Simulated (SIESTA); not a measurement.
MoRu under changes of volume

One of the cells (15.208 Å³/atom); the others are scaled copies at fixed shape and fractional positions:

```
Ru Mo
1.0
     2.79581    0.00000    0.00000
    -1.39790    2.42124    0.00000
     0.00000    0.00000    4.49327
Ru Mo
1 1
Direct
  0.33333 0.66667 0.50000
  0.66667 0.33333 0.00000
```

The cell comes from a database or a generator and needn't be the stable form of this composition.

- Program: SIESTA 5.4.2
- Functional: PBEsol
- Potentials or basis: PseudoDojo 0.4 standard (PBEsol files)
- Basis: DZP (energy shift 0.003 Ry; two zetas on semicore shells)
- Grid cutoff: 800 Ry
- Energy shift: 0.003 Ry
- k mesh: 11 × 11 × 6
- Occupations: fermi-dirac, width 0.05 eV
- Spin: no spin polarisation

| volume (Å³/atom) | energy over the lowest point (meV/atom) | pressure (GPa) |
| --- | --- | --- |
| 14.015 | 14.31 | 10.9 |
| 14.314 | 0.87 | 3.8 |
| 14.612 | 0.00 | -2.6 |
| 15.208 | 30.60 | -13.4 |
| 15.506 | 59.75 | -17.8 |
| 15.805 | ? | ? |

Q: What does the run at 15.805 Å³/atom give?

A: Energy over the lowest point 96.78 meV/atom; pressure -21.8 GPa.

Worked out: A Birch-Murnaghan fit of order 3 (a polynomial in V^(-2/3)) to the other rows has its minimum at 14.48 Å³/atom with B0 = V·E''(V) = 306 GPa and B' = 4.6 at fixed shape and positions, which overstates the stiffness. It gives 96.97 meV/atom at 15.805 Å³/atom, against the run's 96.78, and -dE/dV = -21.9 GPa, against -21.8.

Energies are extrapolated to zero smearing.

Caveats: the basis of atomic orbitals isn't converged, which shifts pressures, moduli and gaps.

Run times: 6 timed runs behind this (PBEsol single point; inputs of 2 atoms) needed 1.9 to 2.4 min of wall time each (median 2.1 min), on one thread of Arm Neoverse V1. Launch command of the longest: `siesta MoRu.fdf > MoRu.out 2>&1`. The hosts were shared with other jobs, which can slow a run.
